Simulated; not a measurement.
**The gold atom (doublet): density functionals in def2-TZVPP**

What do functionals of several rungs give for the gold atom (doublet)?

Program: an electronic-structure code, Gaussian basis. Level of theory: def2-TZVPP, all electrons in the functionals, frozen cores in the correlation of double hybrids and RPA. These are calculated values, not measurements.

To be run: SPW92, PBE, BLYP, revPBE, r2SCAN, B97M-V, PBE0, B3LYP, r2SCANh, r2SCAN0, BHLYP, CAM-B3LYP, wB97X-V, wB97M-V, HSE06, B2PLYP, PBE-QIDH, RPA-PBE.

### 1 The atom

A free atom, in its lowest state of this spin that the program finds. No spin-orbit coupling is included. Elements past krypton take def2 core potentials.

1 atom, charge 0, spin multiplicity 2.

No dispersion term is added; B97M-V, wB97X-V, wB97M-V hold VV10 nonlocal correlation. B3LYP takes the VWN-RPA correlation. HSE06 is the plane-wave form.

### 2 SPW92 (unrestricted)

Contents of in.yaml:

```yaml
crystal:
  periodic: [false, false, false]
  atoms:
    - {symbol: Au, position_ang: [0.000000, 0.000000, 0.000000]}
basis:
  gaussian: {orbitals: def2-TZVPP}
magnetization: {spin_polarized: true, initial_magnetization: 1}
hamiltonian: {xc: {name: SPW92}}
```

Run with:

```sh
$ dft run in.yaml --threads 1 --pin off --events-out ev --progress --plain --max-ram 2393MiB
```

What it wrote:

```text
Functional definition: SPW92
  name "SPW92"
  cite "Dirac, Proc. Camb. Phil. Soc. 26, 376 (1930) doi:10.1017/S0305004100016108"
  cite "Slater, Phys. Rev. 81, 385 (1951) doi:10.1103/PhysRev.81.385"
  cite "Perdew & Wang, Phys. Rev. B 45, 13244 (1992) doi:10.1103/PhysRevB.45.13244"
  exchange = slater_x
  correlation = pw_c
373 factors; their error is unknown
mean field evaluation 1: about -3686.5105 eV, gradient 1.2e1 eV
mean field evaluation 2: about -3680.8574 eV, gradient 3.6e1 eV
mean field evaluation 4: about -3687.0394 eV, gradient 1.5e0 eV
mean field evaluation 8: about -3687.0452 eV, gradient 8.9e-3 eV
mean field evaluation 16: about -3685.7864 eV, gradient 3.4e0 eV
mean field -3687.04522366 eV, -135.4964128004 hartree, gradient 4.2e-6 eV, S^2 0.750699; 1 other end points of the search recorded, 0 dependent functions left out
reference -3687.04524994 eV, -135.4964137664 hartree; 10, 9 occupied and 46, 47 virtual orbitals, 373 factors
Total energy: -3687.04524994 eV, -135.4964137664 hartree
```

Run time: 0.66 s. Hardware: 1 thread of Arm Neoverse V2, shared host.

From the report: ⟨S²⟩ of the determinant 0.751 (pure doublet: 0.75).

### 3 PBE (unrestricted)

Changes to in.yaml since step 2:

```diff
@@ -7,2 +7,3 @@
 magnetization: {spin_polarized: true, initial_magnetization: 1}
-hamiltonian: {xc: {name: SPW92}}
+hamiltonian: {xc: {name: PBE}}
+output: {orbitals: {seedname: orbitals}}
```

Same command.

What it wrote:

```text
Functional definition: PBE
  name "PBE"
  cite "Perdew, Burke & Ernzerhof, Phys. Rev. Lett. 77, 3865 (1996) doi:10.1103/PhysRevLett.77.3865"
  parent pbe
  parameter kappa = 0.804
  parameter beta = 0.06672455060314922
  exchange = pbe_x(kappa = kappa, mu = beta*pi^2/3)
  correlation = pbe_c(beta = beta)
373 factors; their error is unknown
mean field evaluation 1: about -3692.9867 eV, gradient 1.6e1 eV
mean field evaluation 2: about -3686.0161 eV, gradient 4.2e1 eV
mean field evaluation 4: about -3693.8330 eV, gradient 1.3e0 eV
mean field evaluation 8: about -3693.8369 eV, gradient 3.7e-3 eV
mean field evaluation 16: about -3692.5290 eV, gradient 3.5e0 eV
mean field evaluation 32: about -3692.0735 eV, gradient 1.1e0 eV
mean field -3693.83693654 eV, -135.7460036453 hartree, gradient 5.8e-5 eV, S^2 0.751135; 4 other end points of the search recorded, 0 dependent functions left out
reference -3693.83697085 eV, -135.7460049060 hartree; 10, 9 occupied and 46, 47 virtual orbitals, 373 factors
Total energy: -3693.83697085 eV, -135.7460049060 hartree
```

Wall time 3.1 s (1 thread of Arm Neoverse V2, shared host).

From the report: ⟨S²⟩ of the determinant 0.751 (pure doublet: 0.75).

### 4 BLYP (unrestricted)

Changes to in.yaml since step 3:

```diff
@@ -7,3 +7,2 @@
 magnetization: {spin_polarized: true, initial_magnetization: 1}
-hamiltonian: {xc: {name: PBE}}
-output: {orbitals: {seedname: orbitals}}
+hamiltonian: {xc: {name: BLYP}}
```

The command is unchanged.

What it wrote:

```text
Functional definition: BLYP
  name "BLYP"
  cite "Becke, Phys. Rev. A 38, 3098 (1988) doi:10.1103/PhysRevA.38.3098"
  cite "Lee, Yang & Parr, Phys. Rev. B 37, 785 (1988) doi:10.1103/PhysRevB.37.785"
  parameter beta = 0.0042
  parameter a = 0.04918
  parameter b = 0.132
  parameter c = 0.2533
  parameter d = 0.349
  exchange = b88_x(beta = beta)
  correlation = lyp_c(a = a, b = b, c = c, d = d)
373 factors; their error is unknown
mean field evaluation 1: about -3691.6110 eV, gradient 1.6e1 eV
mean field evaluation 2: about -3684.3596 eV, gradient 4.4e1 eV
mean field evaluation 4: about -3692.4617 eV, gradient 1.2e0 eV
mean field evaluation 8: about -3692.4645 eV, gradient 3.9e-3 eV
mean field evaluation 16: about -3689.8526 eV, gradient 1.7e1 eV
mean field evaluation 32: about -3690.8212 eV, gradient 7.9e-2 eV
mean field -3692.46447226 eV, -135.6955665131 hartree, gradient 7.3e-5 eV, S^2 0.750579; 7 other end points of the search recorded, 0 dependent functions left out
reference -3692.46468360 eV, -135.6955742798 hartree; 10, 9 occupied and 46, 47 virtual orbitals, 373 factors
Total energy: -3692.46468360 eV, -135.6955742798 hartree
```

It took 4.1 s on 1 thread of Arm Neoverse V2, shared host.

From the report: ⟨S²⟩ of the determinant 0.751 (pure doublet: 0.75).

### 5 revPBE (unrestricted)

Changes to in.yaml since step 4:

```diff
@@ -7,2 +7,2 @@
 magnetization: {spin_polarized: true, initial_magnetization: 1}
-hamiltonian: {xc: {name: BLYP}}
+hamiltonian: {xc: {name: revPBE}}
```

Same command.

What it wrote:

```text
Functional definition: revPBE
  name "revPBE"
  cite "Zhang & Yang, Phys. Rev. Lett. 80, 890 (1998) doi:10.1103/PhysRevLett.80.890"
  cite "Perdew, Burke & Ernzerhof, Phys. Rev. Lett. 77, 3865 (1996) doi:10.1103/PhysRevLett.77.3865"
  parameter kappa = 1.245
  parameter beta = 0.06672455060314922
  exchange = pbe_x(kappa = kappa, mu = beta*pi^2/3)
  correlation = pbe_c(beta = beta)
373 factors; their error is unknown
mean field evaluation 1: about -3694.2952 eV, gradient 1.6e1 eV
mean field evaluation 2: about -3687.0706 eV, gradient 4.3e1 eV
mean field evaluation 4: about -3695.2016 eV, gradient 1.3e0 eV
mean field evaluation 8: about -3695.2054 eV, gradient 3.3e-3 eV
mean field evaluation 16: about -3693.8610 eV, gradient 3.5e0 eV
mean field evaluation 32: about -3693.4063 eV, gradient 1.2e0 eV
mean field -3695.20539776 eV, -135.7962936676 hartree, gradient 3.4e-5 eV, S^2 0.751406; 4 other end points of the search recorded, 0 dependent functions left out
reference -3695.20544044 eV, -135.7962952359 hartree; 10, 9 occupied and 46, 47 virtual orbitals, 373 factors
Total energy: -3695.20544044 eV, -135.7962952359 hartree
```

Wall time 2.8 s (1 thread of Arm Neoverse V2, shared host).

From the report: ⟨S²⟩ of the determinant 0.751 (pure doublet: 0.75).

### 6 r2SCAN (unrestricted)

Changes to in.yaml since step 5:

```diff
@@ -7,2 +7,2 @@
 magnetization: {spin_polarized: true, initial_magnetization: 1}
-hamiltonian: {xc: {name: revPBE}}
+hamiltonian: {xc: {name: r2SCAN}}
```

Launched as before.

What it wrote:

```text
Functional definition: r2SCAN
  name "r2SCAN"
  cite "Furness, Kaplan, Ning, Perdew & Sun, J. Phys. Chem. Lett. 11, 8208 (2020) doi:10.1021/acs.jpclett.0c02405"
  cite "Furness, Kaplan, Ning, Perdew & Sun, J. Phys. Chem. Lett. 11, 9248 (2020) doi:10.1021/acs.jpclett.0c03077"
  parent r2scan
  parameter k0 = 0.174
  parameter k1 = 0.065
  parameter a1 = 4.9479
  exchange = r2scan_x(k0 = k0, k1 = k1, a1 = a1)
  correlation = r2scan_c
373 factors; their error is unknown
mean field evaluation 1: about -3693.2436 eV, gradient 1.7e1 eV
mean field evaluation 2: about -3692.0971 eV, gradient 2.6e1 eV
mean field evaluation 4: about -3694.1922 eV, gradient 8.5e-2 eV
mean field evaluation 8: about -3694.1891 eV, gradient 6.3e-4 eV
mean field evaluation 16: about -3694.0708 eV, gradient 5.9e0 eV
mean field -3694.18912321 eV, -135.7589462668 hartree, gradient 1.6e-5 eV, S^2 0.753113; 3 other end points of the search recorded, 0 dependent functions left out
reference -3694.18913727 eV, -135.7589467834 hartree; 10, 9 occupied and 46, 47 virtual orbitals, 373 factors
Total energy: -3694.18913727 eV, -135.7589467834 hartree
```

It took 3.5 s on 1 thread of Arm Neoverse V2, shared host.

From the report: ⟨S²⟩ of the determinant 0.753 (pure doublet: 0.75).

### 7 B97M-V (unrestricted)

Changes to in.yaml since step 6:

```diff
@@ -7,2 +7,2 @@
 magnetization: {spin_polarized: true, initial_magnetization: 1}
-hamiltonian: {xc: {name: r2SCAN}}
+hamiltonian: {xc: {name: B97M-V}}
```

The command is unchanged.

What it wrote, shortened:

```text
Functional definition: B97M-V
  name "B97M-V"
  cite "Mardirossian & Head-Gordon, J. Chem. Phys. 142, 074111 (2015) doi:10.1063/1.4907719"
  cite "Becke, J. Chem. Phys. 107, 8554 (1997) doi:10.1063/1.475007"
  cite "Vydrov & Van Voorhis, J. Chem. Phys. 133, 244103 (2010) doi:10.1063/1.3521275"
  # Of w^i u^j: cxij and so on, Table III.
[...]
  gx(w, u) = cx00 + cx01*u + cx02*u^2 + (cx10 + cx11*u)*w
  gss(w, u) = css00 + css02*u^2 + css10*w + (css32*w^3 + css42*w^4)*u^2
  gos(w, u) = cos00 + cos01*u + cos03*u^3 + cos10*w + cos32*w^3*u^2
[...]
      + integral(e_c_pw_mod_opposite_spin*gos(b97_w_opposite, b97_u_opposite)) + vv10(b, c)
373 factors; their error is unknown
[...]
mean field -3692.36495340 eV, -135.6919092627 hartree, gradient 2.7e-5 eV, S^2 0.750864; 3 other end points of the search recorded, 0 dependent functions left out
reference -3692.36499893 eV, -135.6919109358 hartree; 10, 9 occupied and 46, 47 virtual orbitals, 373 factors
Total energy: -3692.36499893 eV, -135.6919109358 hartree
```

It took 12 s on 1 thread of Arm Neoverse V2, shared host.

From the report: ⟨S²⟩ of the determinant 0.751 (pure doublet: 0.75).

### 8 PBE0 (unrestricted)

Changes to in.yaml since step 7:

```diff
@@ -7,2 +7,3 @@
 magnetization: {spin_polarized: true, initial_magnetization: 1}
-hamiltonian: {xc: {name: B97M-V}}
+hamiltonian: {xc: {name: PBE0}}
+output: {orbitals: {seedname: orbitals}}
```

Same command.

What it wrote:

```text
Functional definition: PBE0
  name "PBE0"
  cite "Adamo & Barone, J. Chem. Phys. 110, 6158 (1999) doi:10.1063/1.478522"
  cite "Perdew, Burke & Ernzerhof, Phys. Rev. Lett. 77, 3865 (1996) doi:10.1103/PhysRevLett.77.3865"
  parent pbe
  parameter a = 0.25
  parameter kappa = 0.804
  parameter beta = 0.06672455060314922
  exchange = (1 - a)*pbe_x(kappa = kappa, mu = beta*pi^2/3) + a*exact_x
  correlation = pbe_c(beta = beta)
391 factors; their error is unknown
mean field evaluation 1: about -3691.7216 eV, gradient 1.6e1 eV
mean field evaluation 2: about -3691.1808 eV, gradient 2.2e1 eV
mean field evaluation 4: about -3692.6071 eV, gradient 4.5e-2 eV
mean field evaluation 8: about -3692.6472 eV, gradient 4.1e-4 eV
mean field -3692.64724606 eV, -135.7022833264 hartree, gradient 5.4e-6 eV, S^2 0.751331; 0 other end points of the search recorded, 0 dependent functions left out
reference -3692.64727151 eV, -135.7022842618 hartree; 10, 9 occupied and 46, 47 virtual orbitals, 391 factors
Total energy: -3692.64727151 eV, -135.7022842618 hartree
```

Wall time 0.9 s (1 thread of Arm Neoverse V2, shared host).

From the report: ⟨S²⟩ of the determinant 0.751 (pure doublet: 0.75).

### 9 B3LYP (unrestricted)

Changes to in.yaml since step 8:

```diff
@@ -7,3 +7,2 @@
 magnetization: {spin_polarized: true, initial_magnetization: 1}
-hamiltonian: {xc: {name: PBE0}}
-output: {orbitals: {seedname: orbitals}}
+hamiltonian: {xc: {name: B3LYP}}
```

Launched as before.

What it wrote:

```text
Functional definition: B3LYP
  name "B3LYP"
  cite "Stephens, Devlin, Chabalowski & Frisch, J. Phys. Chem. 98, 11623 (1994) doi:10.1021/j100096a001"
  cite "Becke, Phys. Rev. A 38, 3098 (1988) doi:10.1103/PhysRevA.38.3098"
  cite "Lee, Yang & Parr, Phys. Rev. B 37, 785 (1988) doi:10.1103/PhysRevB.37.785"
  cite "Vosko, Wilk & Nusair, Can. J. Phys. 58, 1200 (1980) doi:10.1139/p80-159"
  parameter a0 = 0.2
  parameter ax = 0.72
  parameter ac = 0.81
  exchange = (1 - a0 - ax)*slater_x + ax*b88_x + a0*exact_x
  correlation = (1 - ac)*vwn_rpa_c + ac*lyp_c
381 factors; their error is unknown
mean field evaluation 1: about -3693.3150 eV, gradient 1.6e1 eV
mean field evaluation 2: about -3692.4802 eV, gradient 2.4e1 eV
mean field evaluation 4: about -3694.2060 eV, gradient 3.3e-2 eV
mean field evaluation 8: about -3694.2373 eV, gradient 2.5e-4 eV
mean field -3694.23727936 eV, -135.7607159724 hartree, gradient 3.2e-6 eV, S^2 0.750630; 0 other end points of the search recorded, 0 dependent functions left out
reference -3694.23743669 eV, -135.7607217542 hartree; 10, 9 occupied and 46, 47 virtual orbitals, 381 factors
Total energy: -3694.23743669 eV, -135.7607217542 hartree
```

It took 1.1 s on 1 thread of Arm Neoverse V2, shared host.

From the report: ⟨S²⟩ of the determinant 0.751 (pure doublet: 0.75).

### 10 r2SCANh (unrestricted)

Changes to in.yaml since step 9:

```diff
@@ -7,2 +7,2 @@
 magnetization: {spin_polarized: true, initial_magnetization: 1}
-hamiltonian: {xc: {name: B3LYP}}
+hamiltonian: {xc: {name: r2SCANh}}
```

Same command.

What it wrote, shortened:

```text
Functional definition: r2SCANh
  name "r2SCANh"
  cite "Bursch, Neugebauer, Ehlert & Grimme, J. Chem. Phys. 156, 134105 (2022) doi:10.1063/5.0086040"
  cite "Furness, Kaplan, Ning, Perdew & Sun, J. Phys. Chem. Lett. 11, 8208 (2020) doi:10.1021/acs.jpclett.0c02405"
  cite "Furness, Kaplan, Ning, Perdew & Sun, J. Phys. Chem. Lett. 11, 9248 (2020) doi:10.1021/acs.jpclett.0c03077"
  parent r2scan
[...]
373 factors; their error is unknown
[...]
mean field -3693.56945688 eV, -135.7361739489 hartree, gradient 5.2e-5 eV, S^2 0.752922; 2 other end points of the search recorded, 0 dependent functions left out
reference -3693.56946957 eV, -135.7361744154 hartree; 10, 9 occupied and 46, 47 virtual orbitals, 373 factors
Total energy: -3693.56946957 eV, -135.7361744154 hartree
```

It took 2.4 s on 1 thread of Arm Neoverse V2, shared host.

From the report: ⟨S²⟩ of the determinant 0.753 (pure doublet: 0.75).

(Continued in part 2 of 2.)
